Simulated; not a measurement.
# FeNi3 (Pm-3m): relaxation driven by ASE in Python

A script is to give a relaxation driven by ASE; the system is FeNi3 (Pm-3m).

Program: an electronic-structure code through its Python package. Level of theory: DFT LDA, plane waves, PAW. These are calculated values, not measurements.

## 1. The system

It takes space group Pm-3m (No. 221, cubic). The conventional cell has a = 3.545 Å, b = 3.545 Å, c = 3.545 Å, α = 90.00°, β = 90.00°, γ = 90.00°. Fe (site symmetry m-3m) has 12 Ni at 2.51 Å as nearest neighbours. Around Ni (site symmetry 4/mmm) lie 4 Fe at 2.51 Å and 8 Ni at 2.51 Å.

The script holds or builds the structure itself.

## 2. Script

Input file run_ase_relax.py:

```python
import warnings

import dft as az
from ase import Atoms
from ase.calculators.calculator import Calculator, all_changes
from ase.filters import FrechetCellFilter
from ase.optimize import FIRE
from ase.units import GPa
import numpy as np


class Dft(Calculator):
    implemented_properties = ['energy', 'free_energy', 'forces', 'stress']

    def calculate(self, atoms=None, properties=('energy',), system_changes=all_changes):
        super().calculate(atoms, properties, system_changes)
        bare = self.atoms.copy()
        bare.set_constraint()
        bare.set_momenta(None)
        job = (
            az.Crystal.from_ase(bare).calculation()
            .spin(az.SpinTreatment.COLLINEAR)
            .initial_density(normalization='atom')
            .functional(az.Functional.LDA)
            .occupations('methfessel_paxton')
            .kpoints(3, 3, 3)
            .basis(470)
            .forces()
            .stress()
        )
        report = job.run().report
        self.results['energy'] = self.results['free_energy'] = report['lagrangian_ev']
        self.results['forces'] = np.array(report['forces_ev_ang'])
        s = -np.array(report['stress_gpa']) * GPa  # ASE counts tension as positive
        self.results['stress'] = s[[0, 1, 2, 1, 0, 0], [0, 1, 2, 2, 2, 1]]

warnings.simplefilter('ignore')
atoms = Atoms(
    ['Fe', 'Ni', 'Ni', 'Ni'],
    cell=[(3.545, 0.0, 0.0), (0.0, 3.545, 0.0), (0.0, 0.0, 3.545)],
    scaled_positions=[
        (0.0, 0.0, 0.0),
        (0.0, 0.5, 0.5),
        (0.5, 0.0, 0.5),
        (0.5, 0.5, 0.0),
    ],
    pbc=True,
)
atoms.set_initial_magnetic_moments([4.5, -2.0, 2.0, -2.0])
atoms.rattle(0.07, seed=89)
atoms.calc = Dft()
before = atoms.get_potential_energy(), atoms.get_volume()
target = FrechetCellFilter(atoms)
optimiser = FIRE(target, logfile=None)


def tell():
    fmax = np.linalg.norm(target.get_forces(), axis=1).max()
    print(f'step {optimiser.nsteps:2d}  E = {atoms.get_potential_energy():.5f} eV  fmax = {fmax:.4f}  V = {atoms.get_volume():.3f} A^3')


optimiser.attach(tell)
met = optimiser.run(fmax=0.03, steps=20)
print('threshold met:', bool(met), ' energy gained:', round(before[0] - atoms.get_potential_energy(), 5), 'eV')
print('cell lengths and angles:', np.round(atoms.cell.cellpar(), 3))
print(np.round(atoms.get_scaled_positions(), 4))
```

## 3. The input behind the calls

The package turns the script's settings into the engine's input (first run):

```yaml
crystal:
  lattice:
    - [3.545, 0.0, 0.0]
    - [0.0, 3.545, 0.0]
    - [0.0, 0.0, 3.545]
  atoms:
    - { symbol: Fe, position: [-0.03344459854959009, -4.1888097871181926e-05, -0.00840971193666925], spin: 4.5 }
    - { symbol: Ni, position: [-0.005046920309743425, 0.4939620540228108, 0.5008006989795343], spin: -2.0 }
    - { symbol: Ni, position: [0.4986502651767364, -0.023739262914206014, 0.49639567395528483], spin: 2.0 }
    - { symbol: Ni, position: [0.48263178424933034, 0.49519679998237964, 0.013309492744666621], spin: -2.0 }
basis:
  ecutwfc: 470.0
kpoints:
  mp_grid:
    grid: [3, 3, 3]
hamiltonian:
  xc: lda
magnetization:
  spin_polarized: true
scf:
  occupations:
    method: methfessel_paxton
  initial_density:
    normalization: atom
output:
  forces: true
  stress: true
```

## 4. Running it

Command:

```bash
python run_ase_relax.py
```

The program printed:

```text
step  0  E = -21740.19898 eV  fmax = 1.1979  V = 44.550 A^3
step  1  E = -21740.24821 eV  fmax = 1.0900  V = 44.156 A^3
step  2  E = -21740.33009 eV  fmax = 0.8738  V = 43.414 A^3
step  3  E = -21740.41495 eV  fmax = 0.5561  V = 42.410 A^3
step  4  E = -21740.46800 eV  fmax = 0.2634  V = 41.263 A^3
step  5  E = -21740.46478 eV  fmax = 0.3114  V = 40.142 A^3
step  6  E = -21740.46563 eV  fmax = 0.3013  V = 40.165 A^3
step  7  E = -21740.46723 eV  fmax = 0.2815  V = 40.211 A^3
step  8  E = -21740.46934 eV  fmax = 0.2528  V = 40.277 A^3
step  9  E = -21740.47166 eV  fmax = 0.2162  V = 40.363 A^3
step 10  E = -21740.47391 eV  fmax = 0.1732  V = 40.465 A^3
step 11  E = -21740.47578 eV  fmax = 0.1250  V = 40.581 A^3
step 12  E = -21740.47705 eV  fmax = 0.0736  V = 40.707 A^3
step 13  E = -21740.47762 eV  fmax = 0.0257  V = 40.853 A^3
threshold met: True  energy gained: 0.27863 eV
cell lengths and angles: [ 3.443  3.443  3.446 89.965 89.999 90.016]
[[9.854e-01 9.912e-01 6.000e-04]
 [9.856e-01 4.916e-01 5.004e-01]
 [4.860e-01 9.910e-01 5.003e-01]
 [4.857e-01 4.916e-01 7.000e-04]]
```

Wall time 5 min (1 thread of Arm Neoverse V1, shared host); peak memory 0.53 GiB.

## 5. What changed from run to run

The engine's inputs for some of the other runs:

Run 5, against run 1:

```diff
@@ -3,3 +3,3 @@
-    - [3.545, 0.0, 0.0]
-    - [0.0, 3.545, 0.0]
-    - [0.0, 0.0, 3.545]
+    - [3.4546141346999955, -0.0007534614933389343, -7.017793883991514e-05]
+    - [-0.0007534604371257648, 3.4548395901786635, 0.0017797846239037212]
+    - [-7.018954068892781e-05, 0.0017799134150930172, 3.4572693876316056]
@@ -7,4 +7,4 @@
-    - { symbol: Fe, position: [-0.03344459854959009, -4.1888097871181926e-05, -0.00840971193666925], spin: 4.5 }
-    - { symbol: Ni, position: [-0.005046920309743425, 0.4939620540228108, 0.5008006989795343], spin: -2.0 }
-    - { symbol: Ni, position: [0.4986502651767364, -0.023739262914206014, 0.49639567395528483], spin: 2.0 }
-    - { symbol: Ni, position: [0.48263178424933034, 0.49519679998237964, 0.013309492744666621], spin: -2.0 }
+    - { symbol: Fe, position: [-0.020232295880489744, -0.004548857569990547, -0.0032094873214654684], spin: 4.5 }
+    - { symbol: Ni, position: [-0.010019524173601834, 0.49051928075960444, 0.5018497040141277], spin: -2.0 }
+    - { symbol: Ni, position: [0.4895367736907376, -0.011713340688517326, 0.5001201039065993], spin: 2.0 }
+    - { symbol: Ni, position: [0.4835050488256808, 0.49112070559162213, 0.0033357797813281893], spin: -2.0 }
```

Run 6, against run 1:

```diff
@@ -3,3 +3,3 @@
-    - [3.545, 0.0, 0.0]
-    - [0.0, 3.545, 0.0]
-    - [0.0, 0.0, 3.545]
+    - [3.4228268294713695, -0.0008832400809880756, -2.07179350822794e-05]
+    - [-0.0008832351557744835, 3.4229393830521047, 0.0019638214230412723]
+    - [-2.075553957450343e-05, 0.001964240269437109, 3.4262121728564146]
@@ -7,4 +7,4 @@
-    - { symbol: Fe, position: [-0.03344459854959009, -4.1888097871181926e-05, -0.00840971193666925], spin: 4.5 }
-    - { symbol: Ni, position: [-0.005046920309743425, 0.4939620540228108, 0.5008006989795343], spin: -2.0 }
-    - { symbol: Ni, position: [0.4986502651767364, -0.023739262914206014, 0.49639567395528483], spin: 2.0 }
-    - { symbol: Ni, position: [0.48263178424933034, 0.49519679998237964, 0.013309492744666621], spin: -2.0 }
+    - { symbol: Fe, position: [-0.014223505145156527, -0.007208840536058001, -0.00043158522054536697], spin: 4.5 }
+    - { symbol: Ni, position: [-0.012735595722413222, 0.4897062882078992, 0.5017722600385519], spin: -2.0 }
+    - { symbol: Ni, position: [0.48550980229086343, -0.007085387729516131, 0.5013382440610253], spin: 2.0 }
+    - { symbol: Ni, position: [0.4842390964083921, 0.48996576958472726, -0.0005828702217850047], spin: -2.0 }
```

Run 11, against run 1:

```diff
@@ -3,3 +3,3 @@
-    - [3.545, 0.0, 0.0]
-    - [0.0, 3.545, 0.0]
-    - [0.0, 0.0, 3.545]
+    - [3.4321123871305264, -0.00073162266910307, 7.3198693712521346e-06]
+    - [-0.0007316285017256289, 3.4321928695714172, 0.0016064203660478536]
+    - [7.261625436826537e-06, 0.001607000691671413, 3.435160550253587]
@@ -7,4 +7,4 @@
-    - { symbol: Fe, position: [-0.03344459854959009, -4.1888097871181926e-05, -0.00840971193666925], spin: 4.5 }
-    - { symbol: Ni, position: [-0.005046920309743425, 0.4939620540228108, 0.5008006989795343], spin: -2.0 }
-    - { symbol: Ni, position: [0.4986502651767364, -0.023739262914206014, 0.49639567395528483], spin: 2.0 }
-    - { symbol: Ni, position: [0.48263178424933034, 0.49519679998237964, 0.013309492744666621], spin: -2.0 }
+    - { symbol: Fe, position: [-0.014426370695660103, -0.008004231563292219, 0.00010319112922418255], spin: 4.5 }
+    - { symbol: Ni, position: [-0.013523177202804968, 0.49063305269113905, 0.5010987904921381], spin: -2.0 }
+    - { symbol: Ni, position: [0.48580462298653615, -0.008049903234385437, 0.5008087693788855], spin: 2.0 }
+    - { symbol: Ni, position: [0.4849347289945647, 0.4907989417188298, 8.525622248639638e-05], spin: -2.0 }
```

## 6. Run by run

From the records of these 14 runs:

| run | energy from run 14 (meV/atom) | pressure (GPa) | moment (μB/cell) | SCF cycles | CPU time (s) |
| --- | --- | --- | --- | --- | --- |
| 1 | 69.66 | -17.02 | 4.44 | 21 | 22 |
| 2 | 57.35 | -15.64 | 4.44 | 20 | 22 |
| 3 | 36.88 | -12.77 | 4.44 | 20 | 22 |
| 4 | 15.67 | -8.30 | 4.44 | 20 | 22 |
| 5 | 2.40 | -2.23 | 4.44 | 20 | 22 |
| 6 | 3.21 | 4.91 | 4.44 | 18 | 20 |
| 7 | 3.00 | 4.74 | 4.44 | 20 | 22 |
| 8 | 2.60 | 4.43 | 4.44 | 18 | 19 |
| 9 | 2.07 | 3.96 | 4.44 | 20 | 22 |
| 10 | 1.49 | 3.38 | 4.44 | 20 | 22 |
| 11 | 0.93 | 2.69 | 4.44 | 20 | 21 |
| 12 | 0.46 | 1.92 | 4.44 | 18 | 19 |
| 13 | 0.14 | 1.11 | 4.44 | 20 | 22 |
| 14 | 0.00 | 0.18 | 4.44 | 20 | 21 |

Energies are free energies F = E - TS of the smeared occupations. 

## 7. What came out

```
                   quantity            value
              runs compared               14
energy, last run less first  -69.66 meV/atom
```

In words: ASE moves the atoms and calls the engine once a geometry, 14 times in all; the potential energy changes by -69.66 meV/atom from the first to the last. Caveats:
- The settings weren't tested for convergence.
- The SCF left the order of moments it started from; the moments printed are the state reached.
- The calculator gives ASE the free energy under both names; ASE's own meaning of energy is the limit of zero smearing.
- For a metal this mesh is far too coarse, so the numbers only illustrate the procedure.
- At these settings the cell as given stands under about -17 GPa, so it isn't at this functional's equilibrium volume.
- The starting cell is as deposited in a crystallographic database. The starting moments were not kept in at least one run, so it stands on a weaker or other magnetic state than the one typed.
